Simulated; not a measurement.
# Al2O3: the cost of one run

Computed with an electronic-structure code (DFT PBEsol, scalar-relativistic, plane waves, PAW, unless a step's input says otherwise).

39 further runs of the same task are left out: 39 set aside as unsound or not needed.

## (1) Starting point

It takes space group R3m (No. 160, trigonal). The conventional cell has a = 3.016 Å, b = 3.016 Å, c = 17.321 Å, α = 90.00°, β = 90.00°, γ = 120.00°. Al (site symmetry 3m) has 6 O at 1.97 to 1.99 Å as nearest neighbours. Al (site symmetry 3m) has 5 O at 1.74 to 1.96 Å as nearest neighbours. O (site symmetry 3m) is surrounded by 3 Al at 1.74 Å. O (site symmetry 3m) is surrounded by 4 Al at 1.93 to 1.99 Å. Around O (site symmetry 3m) lie 4 Al at 1.96 to 1.97 Å.

As a file:

```
CELL_PARAMETERS angstrom
1.50788 0.87057 5.77352
-1.50788 0.87057 5.77352
0.00000 -1.74115 5.77352
ATOMIC_POSITIONS crystal
Al 0.80707 0.80707 0.80707
Al 0.30672 0.30672 0.30672
O 0.97179 0.97179 0.97179
O 0.41789 0.41789 0.41789
O 0.19354 0.19354 0.19354
```

It goes back to an entry of the Materials Project, which need not be the stable form.

It is the result of an earlier relaxation at this level (volume 9.09 Å³/atom; gap on the mesh: 4.07 eV).

## (2) The scan

The energy is mapped over the lattice constants a and c of the conventional cell.

First coordinate, lattice constant a (and b): 9 values from 2.805 to 3.227 Å. Second coordinate, lattice constant c: 9 values from 15.935 to 18.706 Å.

Nothing else is relaxed (fractional coordinates fixed). Energies count from the relaxed crystal. Points are written as (first, second).

## (3) Grid point (2.805 Å, 16.628 Å)

The input, input.yaml:

```yaml
crystal:
  lattice:
    - [1.40235, 0.80964715, 5.5425666667]
    - [-1.40235, 0.80964715, 5.5425666667]
    - [0.0, -1.6192943, 5.5425666667]
  atoms:
    - { symbol: Al, position: [0.8070662345, 0.8070662345, 0.8070662345] }
    - { symbol: Al, position: [0.3067220637, 0.3067220637, 0.3067220637] }
    - { symbol: O, position: [0.9717869623, 0.9717869623, 0.9717869623] }
    - { symbol: O, position: [0.4178883852, 0.4178883852, 0.4178883852] }
    - { symbol: O, position: [0.1935353343, 0.1935353343, 0.1935353343] }
basis:
  ecutwfc: 520.0
kpoints:
  mp_grid: { grid: [9, 9, 9] }
hamiltonian:
  xc: pbesol
  pseudopotentials: { kind: paw, paw: { folder: soft_1 } }
scf:
  occupations: { method: gaussian, width: 0.05 }
output:
  forces: true
  stress: true
  eigenvalues: true
```

Started as:

```
$ dft run input.yaml --threads 1 --pin off --max-ram 2048MiB --backend cpu --events-out ev --progress --plain --runs-dir out
```

Q: Estimate wall time and peak memory on 1 thread of Intel Xeon 6975P-C (Granite Rapids), shared host.

About 3.5 s, with a peak of 0.42 GiB.
